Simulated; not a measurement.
# CH₃F₄OTa: inputs that go wrong

4 inputs were typed for CH₃F₄OTa. Each is run as it stands; the log then has to tell whether the result can be used.

Method: the settings change from run to run; program: unnamed code, Gaussian basis.

**1. The relaxed structure**

The geometry comes from an earlier relaxation with PBE0-D4 in a triple-zeta def2 set; it is a stationary point, not always the lowest conformer. Ta takes a core potential in def2 sets; no spin-orbit term is included.

SMILES `C[O][Ta]([F])([F])([F])[F]`, 10 atoms, charge 0, spin multiplicity 1.

Atoms are counted from 1 here; the program's logs count them from 0.

Bond lengths: C1–O2 1.410 Å, C1–H8 1.093 Å, C1–H9 1.091 Å, C1–H10 1.091 Å, O2–Ta3 1.841 Å, Ta3–F4 1.884 Å, Ta3–F5 1.864 Å, Ta3–F6 1.864 Å, Ta3–F7 1.892 Å. Angles: O2–C1–H8 109.9°, O2–C1–H9 108.9°, O2–C1–H10 108.9°, H8–C1–H9 109.8°, H8–C1–H10 109.8°, H9–C1–H10 109.5°, C1–O2–Ta3 144.9°, O2–Ta3–F4 95.0°, O2–Ta3–F5 116.5°, O2–Ta3–F6 116.5°, O2–Ta3–F7 91.7°, F4–Ta3–F5 89.1°, F4–Ta3–F6 89.1°, F4–Ta3–F7 173.4°, F5–Ta3–F6 126.9°, F5–Ta3–F7 87.9°, F6–Ta3–F7 87.9°.

**2. Input 1**

in.yaml reads:

```yaml
crystal:
  periodic: [false, false, false]
  atoms:
    - {symbol: C, position_ang: [0.650443, -1.703432, -0.120057]}
    - {symbol: O, position_ang: [-0.457542, -0.507569, -0.111615]}
    - {symbol: Ta, position_ang: [-0.458965, 1.286119, -0.004164]}
    - {symbol: F, position_ang: [-2.461051, 1.339080, -0.103647]}
    - {symbol: F, position_ang: [-0.435430, 2.184247, -1.737577]}
    - {symbol: F, position_ang: [-0.444058, 1.974459, 1.707924]}
    - {symbol: F, position_ang: [1.477763, 1.534927, 0.133322]}
    - {symbol: H, position_ang: [1.663910, -1.391173, 0.132853]}
    - {symbol: H, position_ang: [0.431976, -2.187103, 1.083118]}
    - {symbol: H, position_ang: [0.374557, -2.286838, -0.890152]}
basis:
  gaussian: {orbitals: x2c-TZVPPall, fitting: {mean_field: cc-pVTZ-jkfit}}
hamiltonian: {xc: {name: B3LYP5}}
```

On the command line:

```console
$ dft run in.yaml --threads 4 --pin off --events-out ev --progress --plain --max-ram 11315MiB
```

Log:

```text
Functional definition: B3LYP5
  name "B3LYP5"
  cite "Stephens, Devlin, Chabalowski & Frisch, J. Phys. Chem. 98, 11623 (1994) doi:10.1021/j100096a001"
  cite "Becke, Phys. Rev. A 38, 3098 (1988) doi:10.1103/PhysRevA.38.3098"
  cite "Lee, Yang & Parr, Phys. Rev. B 37, 785 (1988) doi:10.1103/PhysRevB.37.785"
  cite "Vosko, Wilk & Nusair, Can. J. Phys. 58, 1200 (1980) doi:10.1139/p80-159"
  parameter a0 = 0.2
  parameter ax = 0.72
  parameter ac = 0.81
  exchange = (1 - a0 - ax)*slater_x + ax*b88_x + a0*exact_x
  correlation = (1 - ac)*vwn5_c + ac*lyp_c
Error: <dir> the basis set cc-pVTZ-JKFIT has no functions for Ta
```

Run time: 0.15 s. Hardware: 4 threads of Arm Neoverse V1, shared host.

Diagnosis: The program refused the input. The fitting set named has no entry for an element of this molecule. Cure: leave the fitting key out, or name a set that covers all elements and suits the basis. Its coordinates are also moved off the relaxed structure.

**3. Input 2**

in.yaml reads:

```yaml
crystal:
  periodic: [false, false, false]
  atoms:
    - {symbol: C, position_ang: [0.331946, -1.008327, 0.006872]}
    - {symbol: O, position_ang: [-0.205213, -0.413980, -0.014275]}
    - {symbol: Ta, position_ang: [-0.289980, 0.746628, -0.008345]}
    - {symbol: F, position_ang: [-1.655640, 0.884478, -0.071078]}
    - {symbol: F, position_ang: [-0.254494, 1.463397, -1.170388]}
    - {symbol: F, position_ang: [-0.349841, 1.237691, 1.162044]}
    - {symbol: F, position_ang: [0.837631, 1.010741, 0.055434]}
    - {symbol: H, position_ang: [0.949019, -0.920823, 0.037409]}
    - {symbol: H, position_ang: [0.200254, -1.375433, 0.532528]}
    - {symbol: H, position_ang: [0.291336, -1.593638, -0.624305]}
basis:
  gaussian: {orbitals: def2-SVP}
hamiltonian: {xc: {name: rPW86-PBE}, pseudopotentials: {relativity: none}}
accuracy: high
output: {forces: true}
```

Launched as before.

Log (excerpt; [...] marks lines left out):

```text
Functional definition: rPW86-PBE
  name "rPW86-PBE"
  cite "Murray, Lee & Langreth, J. Chem. Theory Comput. 5, 2754 (2009) doi:10.1021/ct900365q"
  cite "Perdew, Burke & Ernzerhof, Phys. Rev. Lett. 77, 3865 (1996) doi:10.1103/PhysRevLett.77.3865"
  parent pbe
[...]
2972 factors; integrals over basis functions are off by at most 3.6e-9 eV
[...]
mean field -15400.05331783 eV, -565.9415208993 hartree, gradient 7.8e-8 eV, S^2 0.000000; 1 other end points of the search recorded, 0 dependent functions left out
[...]
reference -15400.05332939 eV, -565.9415213241 hartree; 33, 33 occupied and 98, 98 virtual orbitals, 2972 factors
Total energy: -15400.05332939 eV, -565.9415213241 hartree
Atom 0 at     0.331946    -1.008327     0.006872 Å, force    55.327150  -106.173845   -32.967490 eV/Å
Atom 1 at    -0.205213    -0.413980    -0.014275 Å, force  -110.159536   -23.279611    -6.832342 eV/Å
Atom 2 at    -0.289980     0.746628    -0.008345 Å, force  -100.738438    37.458366   -43.846137 eV/Å
Atom 3 at    -1.655640     0.884478    -0.071078 Å, force   -74.996073    10.187793    -3.490738 eV/Å
Atom 4 at    -0.254494     1.463397    -1.170388 Å, force     0.625582    41.068235   -68.085430 eV/Å
Atom 5 at    -0.349841     1.237691     1.162044 Å, force    -7.684391    43.472691   106.496748 eV/Å
Atom 6 at     0.837631     1.010741     0.055434 Å, force   167.993655    41.612248     8.832505 eV/Å
Atom 7 at     0.949019    -0.920823     0.037409 Å, force    76.466340     9.940515     3.779376 eV/Å
Atom 8 at     0.200254    -1.375433     0.532528 Å, force    -7.704699   -40.104661    49.848499 eV/Å
Atom 9 at     0.291336    -1.593638    -0.624305 Å, force     0.870410   -14.181731   -13.734991 eV/Å
Dipole moment:    -0.440912    -0.391684     0.006395 e Å
```

Run time: 21 s. Hardware: 4 threads of Arm Neoverse V1, shared host; peak memory 0.73 GiB.

**Diagnosis.** It ended without an error, which proves nothing about the input. The geometry is squeezed well below its size. The shortest distance is 0.62 Å (C1–H8), against 1.09 Å in the relaxed molecule. Its energy is no property of the relaxed molecule. To mend it, use the relaxed coordinates.

**4. Input 3**

in.yaml reads:

```yaml
crystal:
  periodic: [false, false, false]
  atoms:
    - {symbol: C, position_ang: [0.387271, -1.008327, 0.006872]}
    - {symbol: O, position_ang: [-0.205213, -0.354840, -0.012236]}
    - {symbol: Ta, position_ang: [-0.338309, 0.746628, -0.008345]}
    - {symbol: F, position_ang: [-1.655640, 0.758124, -0.060924]}
    - {symbol: F, position_ang: [-0.296909, 1.463397, -1.170388]}
    - {symbol: F, position_ang: [-0.349841, 1.443973, 1.162044]}
    - {symbol: F, position_ang: [0.837631, 0.866350, 0.055434]}
    - {symbol: H, position_ang: [0.949019, -0.920823, 0.043643]}
    - {symbol: H, position_ang: [0.200254, -1.375433, 0.532528]}
    - {symbol: H, position_ang: [0.291336, -1.365975, -0.535119]}
basis:
  gaussian: {orbitals: def2-mTZVPP}
total_charge: 1
magnetization: {spin_polarized: true, initial_magnetization: 1}
hamiltonian: {xc: {name: PBE}}
output: {forces: true}
```

Launched as before.

Log (excerpt; [...] marks lines left out):

```text
Functional definition: PBE
  name "PBE"
  cite "Perdew, Burke & Ernzerhof, Phys. Rev. Lett. 77, 3865 (1996) doi:10.1103/PhysRevLett.77.3865"
  parent pbe
[...]
1454 factors; their error is unknown
[...]
mean field -15375.66669815 eV, -565.0453291560 hartree, gradient 3.1e-5 eV, S^2 0.750580; 1 other end points of the search recorded, 0 dependent functions left out
[...]
reference -15375.66675893 eV, -565.0453313895 hartree; 33, 32 occupied and 157, 158 virtual orbitals, 1454 factors
Total energy: -15375.66675893 eV, -565.0453313895 hartree
Atom 0 at     0.387271    -1.008327     0.006872 Å, force    -8.683967   -44.180939     1.257010 eV/Å
Atom 1 at    -0.205213    -0.354840    -0.012236 Å, force   -48.265634  -106.792691    -3.366968 eV/Å
Atom 2 at    -0.338309     0.746628    -0.008345 Å, force   -89.247978   109.037737    -5.922263 eV/Å
Atom 3 at    -1.655640     0.758124    -0.060924 Å, force   -87.390095     3.444194    -2.937085 eV/Å
Atom 4 at    -0.296909     1.463397    -1.170388 Å, force     2.094763    38.692723   -65.860735 eV/Å
Atom 5 at    -0.349841     1.443973     1.162044 Å, force    -2.165545    38.376735    67.800263 eV/Å
Atom 6 at     0.837631     0.866350     0.055434 Å, force   147.836481    17.734516     7.386738 eV/Å
Atom 7 at     0.949019    -0.920823     0.043643 Å, force   101.926995    15.643272     6.894371 eV/Å
Atom 8 at     0.200254    -1.375433     0.532528 Å, force   -11.037946   -35.359873    43.598262 eV/Å
Atom 9 at     0.291336    -1.365975    -0.535119 Å, force    -5.067074   -36.595673   -48.849592 eV/Å
Dipole moment:     0.301998    -0.775617     0.004463 e Å
```

Wall time 7 s (4 threads of Arm Neoverse V1, shared host).

**Diagnosis.** The run converged, but a converged run isn't a right one. The geometry is squeezed well below its size. The shortest distance is 0.57 Å (C1–H8), against 1.09 Å in the relaxed molecule. It also asks for charge 1 and multiplicity 2, another species or state than the molecule above. Its energy is no property of the relaxed molecule. Fix: use the relaxed coordinates, and set charge and spin to those of the species named.

**5. Input 4**

in.yaml reads:

```yaml
crystal:
  periodic: [false, false, false]
  atoms:
    - {symbol: C, position_ang: [0.553244, -1.680544, 0.011453]}
    - {symbol: O, position_ang: [-0.342022, -0.591399, -0.020393]}
    - {symbol: Ta, position_ang: [-0.483299, 1.244379, -0.011922]}
    - {symbol: F, position_ang: [-2.365200, 1.263540, -0.101540]}
    - {symbol: F, position_ang: [-0.424156, 2.090567, -1.671983]}
    - {symbol: F, position_ang: [-0.583068, 2.062818, 1.660064]}
    - {symbol: F, position_ang: [1.396052, 1.443916, 0.079191]}
    - {symbol: H, position_ang: [1.581698, -1.315461, 0.062348]}
    - {symbol: H, position_ang: [0.333756, -2.292388, 0.887546]}
    - {symbol: H, position_ang: [0.416194, -2.276626, -0.891864]}
basis:
  gaussian: {orbitals: def2-TZVP}
total_charge: 1
magnetization: {spin_polarized: true, initial_magnetization: 1}
hamiltonian: {xc: {name: HF}}
correlation: {method: mp2, frozen_orbitals: {C: 0}}
accuracy: high
```

The command is unchanged.

Log:

```text
Functional definition: HF
  name "HF"
  cite "Fock, Z. Phys. 61, 126 (1930) doi:10.1007/BF01340294"
  parent pbe
  exchange = exact_x
  correlation = 0
Error: "frozen_orbitals" has no count for O
```

It took 0.05 s on 4 threads of Arm Neoverse V1, shared host.

Diagnosis: The program refused the input. Frozen orbitals are typed for one element alone, and the program wants a count for each. It also asks for charge 1 and multiplicity 2, another species or state than the molecule above. Cure: leave frozen_orbitals out, or give every element a count that its core really has, and set charge and spin to those of the species named.

**6. Summary**

```tsv
input	level	ended	cause	time
1	B3LYP5/x2c-TZVPPall	refused	the fitting set named has no entry for an element of this molecule	0.15 s
2	rPW86-PBE/def2-SVP	converged	the geometry is squeezed well below its size	21 s
3	PBE/def2-mTZVPP	converged	the geometry is squeezed well below its size	7 s
4	MP2/def2-TZVP	refused	frozen orbitals are typed for one element alone, and the program wants a count for each	0.05 s
```

In words: 2 refused, 2 converged. A refusal costs next to no computing time. The dangerous case is the input that converges on a wrong geometry, charge, spin, basis or grid: often only a look at the input shows it.
